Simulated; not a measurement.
# VSe (P6_3/mmc): how the settings move a calculation

Question: which choices in the input matter for VSe (P6_3/mmc)?

Program: an electronic-structure code. Level of theory: reference: DFT PBE, scalar-relativistic, plane waves, PAW. These are calculated values, not measurements.

1 further run of the same task is left out (set aside as unsound or not needed). Runs told in other sessions of the task aren't counted.

## 1. The structure to begin with

The structure is hexagonal, space group P6_3/mmc (No. 194). Conventional cell: a = 3.582 Å, b = 3.582 Å, c = 5.992 Å, α = 90.00°, β = 90.00°, γ = 120.00°. V (site symmetry -3m) is surrounded by 6 Se at 2.55 Å. Se (site symmetry -6m2) is surrounded by 6 V at 2.55 Å.

Structure file:

```cif
data_structure
_symmetry_space_group_name_H-M 'P6_3/mmc'
_symmetry_Int_Tables_number 194
_cell_length_a 3.5820
_cell_length_b 3.5820
_cell_length_c 5.9920
_cell_angle_alpha 90.000
_cell_angle_beta 90.000
_cell_angle_gamma 120.000
_cell_volume 66.58
loop_
_atom_site_label
_atom_site_type_symbol
_atom_site_symmetry_multiplicity
_atom_site_Wyckoff_symbol
_atom_site_fract_x
_atom_site_fract_y
_atom_site_fract_z
_atom_site_occupancy
V1 V 2 a 0.00000 0.00000 0.00000 1
Se1 Se 2 c 0.33333 0.66667 0.25000 1
```

## 2. The reference run

Input file input.yaml:

```yaml
crystal:
  lattice:
    - [3.5819995006, 0.0, 0.0]
    - [-1.7909997503, 3.1021025638, 0.0]
    - [0.0, 0.0, 5.992001335]
  atoms:
    - { symbol: V, position: [0.0, 0.0, 0.0], spin: 1.88 }
    - { symbol: V, position: [0.0, 0.0, 0.5], spin: 1.88 }
    - { symbol: Se, position: [0.3333333333, 0.6666666667, 0.25] }
    - { symbol: Se, position: [0.6666666667, 0.3333333333, 0.75] }
basis:
  ecutwfc: 420
  ecutrho_ratio: 4
kpoints:
  mp_grid: { grid: [8, 8, 4] }
hamiltonian:
  xc: pbe
scf:
  occupations: { method: gaussian, width: 0.05 }
  lower_state_search: "off"
output:
  forces: true
  stress: true
  eigenvalues: true
  populations: true
magnetization:
  spin_polarized: true
relax:
  f_tol: 0.015
  max_steps: 40
  cell: { stress_tol: 0.15, fix: [volume] }
checkpoint:
  read: start.run
  write: ck
  compress: false
  write_wavefunctions: false
  write_every: 100000
```

Command:

```sh
$ dft run input.yaml --threads 4 --pin off --max-ram 8192MiB --backend cpu --events-out ev --progress --plain --runs-dir out
```

From the output:

```text
[...]
Basis set: ecut = 420 eV, 1287 PW (Γ), exchange–correlation on 48×48×90 points (8 copies of the dense FFT grid, shifted against one another)
[...]
Magnetic group: BNS 194.263 (UNI 1493), of the structure as read, at distance tolerance 4.1e-5 Å
k-points: 30 of 256
[...]
SCF iter   1: F=—  HF=-16764.861707 eV  |F-HF|=—  |Δ(HF+E_count)|=         —  Δρ=7.97e-7 (↑7.97e-7 ↓5.83e-7)  dr2=1.76e-9  dr2_m=1.14e-11  M=3.987 μB ∫|m|=4.173 μB  β_m=0.30  ethr=2.93e-8  ⟨swp⟩=3.1  Hψ=13882  notcnv=0
[...]
preconditioner: auto → Kerker (q_TF=auto, 2.666 Å⁻¹)  [metal: Δε(μ)=0.027 eV  Ē_g=8.027 eV  σ=0.050 eV  W_gap=0.30  n_scr=22 (ndim 8)  ℏωp=21.3 eV  f_vac=0.000  D(μ)=2.55/eV (n_scr^D=22)]
[...]
SCF iter   2: F=-16764.861707 eV  HF=-16764.861707 eV  |F-HF|=3.31e-10  |Δ(HF+E_count)|=   9.52e-9  Δρ=3.66e-7 (↑3.66e-7 ↓3.27e-7)  dr2=4.68e-10  dr2_m=3.11e-12  M=3.987 μB ∫|m|=4.173 μB  ethr=3.04e-12  ⟨swp⟩=5.3  Hψ=7375  notcnv=0
[...]
relax step   1: F+E_penalty+E_count = -16764.86170697 eV  Δ(F+E_penalty+E_count) = +0.000e0 eV  max|allowed force component| = 2.891e-18 eV/Å  Δτ_max = 0.0000 Å  P = +4.587 GPa  Ω = 66.582 Å³  fix = [volume]  reactions: volume +4.587 GPa  (2 SCF iters, dr2 thr
Basis set: ecut = 420 eV, 1303 PW (Γ), exchange–correlation on 48×48×90 points (8 copies of the dense FFT grid, shifted against one another)
[...]
relax step   2: F+E_penalty+E_count = -16764.87732048 eV  Δ(F+E_penalty+E_count) = -1.561e-2 eV  max|allowed force component| = 1.879e-17 eV/Å  Δτ_max = 0.0000 Å  P = +5.550 GPa  Ω = 66.582 Å³  energy of the carried Pulay correction = +4.414e-5 eV  fix = [volu
Basis set: ecut = 420 eV, 1291 PW (Γ), exchange–correlation on 48×48×90 points (8 copies of the dense FFT grid, shifted against one another)
[...]
relax step   3: F+E_penalty+E_count = -16764.87810017 eV  Δ(F+E_penalty+E_count) = -7.797e-4 eV  max|allowed force component| = 1.330e-17 eV/Å  Δτ_max = 0.0000 Å  P = +5.721 GPa  Ω = 66.582 Å³  energy of the carried Pulay correction = +5.306e-5 eV  fix = [volu
[...]
relax step   4: F+E_penalty+E_count = -16764.87837581 eV  Δ(F+E_penalty+E_count) = -2.756e-4 eV  max|allowed force component| = 1.821e-17 eV/Å  Δτ_max = 0.0000 Å  P = +5.701 GPa  Ω = 66.582 Å³  energy of the carried Pulay correction = +6.067e-5 eV  fix = [volu
Basis set: ecut = 420 eV, 1291 PW (Γ), exchange–correlation on 50×50×80 points (8 copies of the dense FFT grid, shifted against one another)
[...]
SCF iter   5: F=—  HF=-16764.878369 eV  |F-HF|=—  |Δ(HF+E_count)|=   6.81e-6  Δρ=1.50e-6 (↑1.50e-6 ↓8.50e-7)  dr2=1.53e-9  dr2_m=5.54e-10  M=4.078 μB ∫|m|=4.249 μB  β_m=0.86  ethr=6.62e-12  ⟨swp⟩=2.1  Hψ=3897  notcnv=0
[...]
relax step   5: F+E_penalty+E_count = -16764.87836859 eV  Δ(F+E_penalty+E_count) = +7.217e-6 eV  max|allowed force component| = 2.111e-17 eV/Å  Δτ_max = 0.0000 Å  P = +5.705 GPa  Ω = 66.582 Å³  fix = [volume]  reactions: volume +5.705 GPa  stress off target by
[...]
SCF converged after 6 iterations
Magnetization: 4.0778 μB (31.0389 up, 26.9611 down)
[...]
Free energy (F): -16764.878369 eV
[...]
E sigma→0 (E₀):  -16764.875016 eV
[...]
Fermi energy:    14.711348 eV
[...]
  P = ⅓ Tr σ = 5.7054 GPa (57.054 kbar)
[...]
--- Relaxed structure (4 steps of the walk, 4 accepted, 1 SCFs on fresh bases) ---
[...]
```

Wall time 11 s (4 threads of Arm Neoverse V2, shared host); peak memory 0.47 GiB.

## 3. Changing settings: occupations.method fermi_dirac, occupations.width 0.01, lower_state_search left out

Input file input.yaml:

```yaml
crystal:
  lattice:
    - [3.644592254784, 0.0, 0.0]
    - [-1.822296127392, 3.156309479079, 0.0]
    - [0.0, 0.0, 5.787953689053]
  atoms:
    - { symbol: V, position: [3.052451500245e-34, -7.293735393675e-35, 5.709509457107e-49], spin: 3.0 }
    - { symbol: V, position: [3.001611818222e-34, -7.358406918363e-35, 0.5], spin: 3.0 }
    - { symbol: Se, position: [0.3333333333333, 0.6666666666667, 0.25] }
    - { symbol: Se, position: [0.6666666666667, 0.3333333333333, 0.75] }
basis:
  ecutwfc: 420
  ecutrho_ratio: 4
kpoints:
  mp_grid: { grid: [8, 8, 4] }
hamiltonian:
  xc: pbe
scf:
  occupations: { method: fermi_dirac, width: 0.01 }
output:
  forces: true
  stress: true
  write_density: true
  write_potential: true
  elf: true
  volumetric_format: npy
magnetization:
  spin_polarized: true
```

Command:

```sh
$ dft run input.yaml --threads 4 --pin off --max-ram 8192MiB --backend cpu --events-out ev --progress --plain --runs-dir out
```

Output (excerpt; [...] marks lines left out):

```text
Warning: RAYON_NUM_THREADS=4 ignored (pool sized by the plan → 4); use --threads N
[...]
Pseudopotentials: kind: paw
Pseudopotential: V, paw, valence charge 13, recommended cutoff 420 eV (normal), V.paw
Pseudopotential: Se, paw, valence charge 16, recommended cutoff 420 eV (normal), Se.paw
Functional definition: PBE
[...]
Crystal: 4 atoms, lattice volume = 66.582 Å³
Basis set: ecut = 420 eV, 1291 PW (Γ), exchange–correlation on 50×50×80 points (8 copies of the dense FFT grid, shifted against one another)
Bands: 39, of which v1, the nominal top of the filled ones, is band 29 counted from 1 (28 counted from 0)
Symmetry: 24 space group operations
Space group: P63/mmc (ITA 194), of the structure as read, at distance tolerance 4.1e-5 Å
Magnetic group: BNS 194.263 (UNI 1493), of the structure as read, at distance tolerance 4.1e-5 Å
k-points: 30 of 256
[...]
Starting moments: Σ|m| = 6 μB on 2 of 4 sites
[...]
SCF iter   1: F=—  HF=-16763.769167 eV  |F-HF|=—  |Δ(HF+E_count)|=         —  Δρ=6.68e-2 (↑4.26e-2 ↓6.68e-2)  dr2=8.74e0  dr2_m=4.24e-1  M=4.680 μB ∫|m|=5.040 μB  β_m=0.30  ethr=3.10e-3  ⟨swp⟩=4.8  Hψ=7552  notcnv=0
[...]
spin=Collinear: Kerker preconditioning applied to the charge; magnetization (m = ρ↑ − ρ↓) channel mixes plain (no charge-response kernel on spin).
[...]
spin=Collinear: Resta preconditioning applied to the charge; magnetization (m = ρ↑ − ρ↓) channel mixes plain (no charge-response kernel on spin).
[...]
SCF iter  15: F=-16764.875696 eV  HF=-16764.875696 eV  |F-HF|=2.18e-11  |Δ(HF+E_count)|=   1.64e-9  Δρ=7.09e-7 (↑7.09e-7 ↓3.93e-7)  dr2=1.60e-10  dr2_m=1.61e-10  M=4.017 μB ∫|m|=4.187 μB  ethr=5.45e-12  ⟨swp⟩=9.3  Hψ=13922  notcnv=0
[...]
SCF converged after 15 iterations
Magnetization: 4.0175 μB (31.0087 up, 26.9913 down)
Absolute magnetization: 4.1776 μB (∫|ρ↑−ρ↓|, with the PAW one-centre terms)
Spin contamination: 0.0365 ħ² per cell (⟨S²⟩ above its minimum at these occupations)
Per-site moments (μB) at R_I (Å): [(1.7085710230205255, 1.053407391260822), (1.7085710230205249, 1.053407391260822), (-0.025229906612643578, 1.053407391260822), (-0.025229906612643876, 1.053407391260822)]
Free energy (F): -16764.875696 eV
[...]
E sigma→0 (E₀):  -16764.874659 eV
Entropy (-TS):   -0.002073 eV (-0.518 meV/atom)
Fermi energy:    14.703492 eV
[...]
--- Forces (eV/Å), atoms counted from 1 ---
  atom   1  V     -0.00000000    -0.00000000     0.00000000
  atom   2  V     -0.00000000    -0.00000000     0.00000000
  atom   3  Se     0.00000000    -0.00000000     0.00000000
  atom   4  Se     0.00000000     0.00000000     0.00000000
[...]
--- Stress (GPa, compression-positive) ---
        5.560679       0.000000       0.000000
        0.000000       5.560679       0.000000
        0.000000       0.000000       5.374440
  P = ⅓ Tr σ = 5.4986 GPa (54.986 kbar)
--- Band table (eV; the first three rows and the last of 60) ---
[...]
```

Run time: 4.8 s. Hardware: 4 threads of Arm Neoverse V2, shared host; peak memory 0.47 GiB.

Changing the smearing and search for lower states moves the energy by +0.1 meV/atom (σ→0 values), and the absolute moment goes from 4.24 to 4.18 μB.

## 4. A further run, with the input changed

Input file input.yaml:

```yaml
crystal:
  lattice:
    - [3.644592254784, 0.0, 0.0]
    - [-1.822296127392, 3.156309479079, 0.0]
    - [0.0, 0.0, 5.787953689053]
  atoms:
    - { symbol: V, position: [3.052451500245e-34, -7.293735393675e-35, 5.709509457107e-49], spin: 3.0 }
    - { symbol: V, position: [3.001611818222e-34, -7.358406918363e-35, 0.5], spin: 3.0 }
    - { symbol: Se, position: [0.3333333333333, 0.6666666666667, 0.25] }
    - { symbol: Se, position: [0.6666666666667, 0.3333333333333, 0.75] }
basis:
  ecutwfc: 420
  ecutrho_ratio: 4
kpoints:
  mp_grid: { grid: [8, 8, 4] }
hamiltonian:
  xc: pbe
scf:
  occupations: { method: gaussian, width: 0.05 }
  convergence: { dr2_threshold: 0.0001 }
output:
  forces: true
  stress: true
magnetization:
  spin_polarized: true
```

Command:

```sh
$ dft run input.yaml --threads 4 --pin off --max-ram 8192MiB --backend cpu --events-out ev --progress --plain --runs-dir out
```

Output (excerpt; [...] marks lines left out):

```text
Warning: scf.convergence.dr2_threshold = 1e-4 eV is looser than this run's default, which is 1e-7 eV or tighter. The error in the forces grows as the threshold's square root, so leave the key out unless less accurate forces are enough
Warning: output.stress: scf.convergence.dr2_threshold = 1e-4 eV is looser than the 4e-10 eV advised for a printed stress (1e-10 eV for each atom of the cell: 4). What an SCF threshold leaves in a stress goes as its square root, and in the free energy as the threshold itself, and one [...]
Warning: RAYON_NUM_THREADS=4 ignored (pool sized by the plan → 4); use --threads N
[...]
[... 4 set-up lines as earlier in the session ...]
[...]
Crystal: 4 atoms, lattice volume = 66.582 Å³
Basis set: ecut = 420 eV, 1291 PW (Γ), exchange–correlation on 50×50×80 points (8 copies of the dense FFT grid, shifted against one another)
Bands: 39, of which v1, the nominal top of the filled ones, is band 29 counted from 1 (28 counted from 0)
[... 2 set-up lines as earlier in the session ...]
[...]
WARN: an SCF from antiferromagnetic starting moments (-3.00, 3.00, 0.00, 0.00 Bohr magnetons, atom by atom) was not made, by what the run has read of turns of its moments that order reads lower: the deck asks for what bars it, or types moments that do (magnetization.spin_polarized, in the [...]
SCF converged after 11 iterations
Magnetization: 4.0815 μB (31.0407 up, 26.9593 down)
Absolute magnetization: 4.2438 μB (∫|ρ↑−ρ↓|, with the PAW one-centre terms)
Spin contamination: 0.0365 ħ² per cell (⟨S²⟩ above its minimum at these occupations)
Per-site moments (μB) at R_I (Å): [(1.734112604378983, 1.053407391260822), (1.7341126043789814, 1.053407391260822), (-0.02563172570313869, 1.053407391260822), (-0.025631725703138528, 1.053407391260822)]
Free energy (F): -16764.878368 eV
[...]
E sigma→0 (E₀):  -16764.875009 eV
Entropy (-TS):   -0.006719 eV (-1.680 meV/atom)
Fermi energy:    14.712104 eV
[...]
--- Forces (eV/Å), atoms counted from 1 ---
  atom   1  V     -0.00000000     0.00000000     0.00000000
  atom   2  V      0.00000000    -0.00000000     0.00000000
  atom   3  Se     0.00000000    -0.00000000     0.00000000
  atom   4  Se     0.00000000     0.00000000     0.00000000
[...]
--- Stress (GPa, compression-positive) ---
        5.745374       0.000000       0.000000
        0.000000       5.745374       0.000000
        0.000000       0.000000       5.665391
  P = ⅓ Tr σ = 5.7187 GPa (57.187 kbar)
```

Caution: the run may have ended on a state that is not the lowest.

Wall time 3.2 s (4 threads of Arm Neoverse V2, shared host); peak memory 0.46 GiB.

## 5. A look at that input

The program finished normally, with warnings (force scf threshold loose, other magnetic order, stress scf threshold loose). Its log warns: «scf.convergence.dr2_threshold = 1e-4 eV is looser than this run's default, which is 1e-7 eV or tighter. The error in the forces grows as the threshold's square root ...»

The threshold asked is loose, but the program put off the close and ended at dr2 = 5.0e-7, so little accuracy was lost here.

The way back: delete scf.convergence.dr2_threshold (the default then holds).

Changing the convergence setting and search for lower states leaves the energy as it was (0.0 meV/atom).

## 6. Variant: xc revpbe, pseudopotentials.kind nc, lower_state_search left out

Input file input.yaml:

```yaml
crystal:
  lattice:
    - [3.644592254784, 0.0, 0.0]
    - [-1.822296127392, 3.156309479079, 0.0]
    - [0.0, 0.0, 5.787953689053]
  atoms:
    - { symbol: V, position: [3.052451500245e-34, -7.293735393675e-35, 5.709509457107e-49], spin: 3.0 }
    - { symbol: V, position: [3.001611818222e-34, -7.358406918363e-35, 0.5], spin: 3.0 }
    - { symbol: Se, position: [0.3333333333333, 0.6666666666667, 0.25] }
    - { symbol: Se, position: [0.6666666666667, 0.3333333333333, 0.75] }
basis:
  ecutwfc: 420
  ecutrho_ratio: 4
kpoints:
  mp_grid: { grid: [8, 8, 4] }
hamiltonian:
  xc: revpbe
  pseudopotentials: { kind: nc }
scf:
  occupations: { method: gaussian, width: 0.05 }
output:
  forces: true
  stress: true
magnetization:
  spin_polarized: true
```

Command:

```sh
$ dft run input.yaml --threads 4 --pin off --max-ram 8192MiB --backend cpu --events-out ev --progress --plain --runs-dir out
```

Output (excerpt; [...] marks lines left out):

```text
Warning: basis.ecutwfc = 420 eV is below the records' recommended 1170.089609 eV, and the density's cutoff is lower with it unless basis.ecutrho_ratio is high enough to keep the records' density cutoff: compare with a run at a higher cutoff
Warning: basis.ecutrho_ratio = 4 (ecutrho = 1680 eV) is below the records' recommended 4680.358434 eV
Warning: RAYON_NUM_THREADS=4 ignored (pool sized by the plan → 4); use --threads N
[...]
Pseudopotentials: kind: nc
Pseudopotential: V, nc, valence charge 13, recommended cutoff 1142.878222 eV (normal), V.nc.paw
Pseudopotential: Se, nc, valence charge 16, recommended cutoff 1170.089609 eV (normal), Se.nc.paw
Functional definition: revPBE
[...]
Crystal: 4 atoms, lattice volume = 66.582 Å³
Basis set: ecut = 420 eV, 1291 PW (Γ), exchange–correlation on 50×50×80 points (8 copies of the dense FFT grid, shifted against one another)
Bands: 39, of which v1, the nominal top of the filled ones, is band 29 counted from 1 (28 counted from 0)
[... 1 set-up line as earlier in the session ...]
[...]
SCF iter  12: F=-10382.005102 eV  HF=-10382.005102 eV  |F-HF|=2.08e-8  |Δ(HF+E_count)|=   2.94e-7  Δρ=4.87e-6 (↑4.87e-6 ↓2.76e-6)  dr2=1.46e-8  dr2_m=3.03e-9  M=4.429 μB ∫|m|=4.575 μB  ethr=1.72e-10  ⟨swp⟩=5.0  Hψ=8353  notcnv=0
[...]
SCF converged after 12 iterations
Magnetization: 4.4289 μB (31.2144 up, 26.7856 down)
Absolute magnetization: 4.5747 μB (∫|ρ↑−ρ↓|)
Spin contamination: 0.0263 ħ² per cell (⟨S²⟩ above its minimum at these occupations)
Per-site moments (μB) at R_I (Å): [(1.7438529645033651, 1.053407391260822), (1.743852964503366, 1.053407391260822), (-0.024095434245279795, 1.053407391260822), (-0.0240954342452794, 1.053407391260822)]
Free energy (F): -10382.005102 eV
[...]
E sigma→0 (E₀):  -10382.004104 eV
Entropy (-TS):   -0.001997 eV (-0.499 meV/atom)
Fermi energy:    16.319788 eV
[...]
--- Forces (eV/Å), atoms counted from 1 ---
  atom   1  V     -0.00000000    -0.00000000    -0.00000000
  atom   2  V      0.00000000     0.00000000     0.00000000
  atom   3  Se     0.00000000    -0.00000000     0.00000000
  atom   4  Se    -0.00000000     0.00000000     0.00000000
[...]
--- Stress (GPa, compression-positive) ---
       -4.096288       0.000000       0.000000
        0.000000      -4.096288       0.000000
        0.000000       0.000000     -14.122137
  P = ⅓ Tr σ = -7.4382 GPa (-74.382 kbar)
```

Wall time 2.3 s (4 threads of Arm Neoverse V2, shared host); peak memory 0.35 GiB.

After a change of functional and potentials the difference of the totals has no physical meaning; the pressure goes from 5.7 to -7.4 GPa and the absolute moment goes from 4.24 to 4.57 μB. The search for lower states changed too. The cutoff is far under what these potentials recommend, so these values carry a basis error that can be large.

## 7. All runs together

```csv
run,ending,energy change,pressure (GPa),gap (eV),abs. moment (μB),force (eV/Å),cycles,time
reference,converged,0,5.7,0.00,4.24,0.00,-,11 s
"1: occupations.method fermi_dirac, occupations.width 0.01, lower_state_search left out",converged,+0.1 meV/atom (σ→0),5.5,0.00,4.18,0.00,15,4.8 s
"2: dr2_threshold 0.0001, lower_state_search left out",converged,0.0 meV/atom,5.7,0.00,4.24,0.00,11,3.2 s
"3: xc revpbe, pseudopotentials.kind nc, lower_state_search left out",converged,not comparable,-7.4,0.00,4.57,0.00,12,2.3 s
```

Times don't compare one to one where runs were asked for different outputs or read a saved state (see the inputs); cycles may leave out searches for a lower state.

What this shows: Run 3 ran under the cutoff that the potentials recommend, as the log warns, so basis error is mixed into its values, and swamps them where the cutoff is far short.
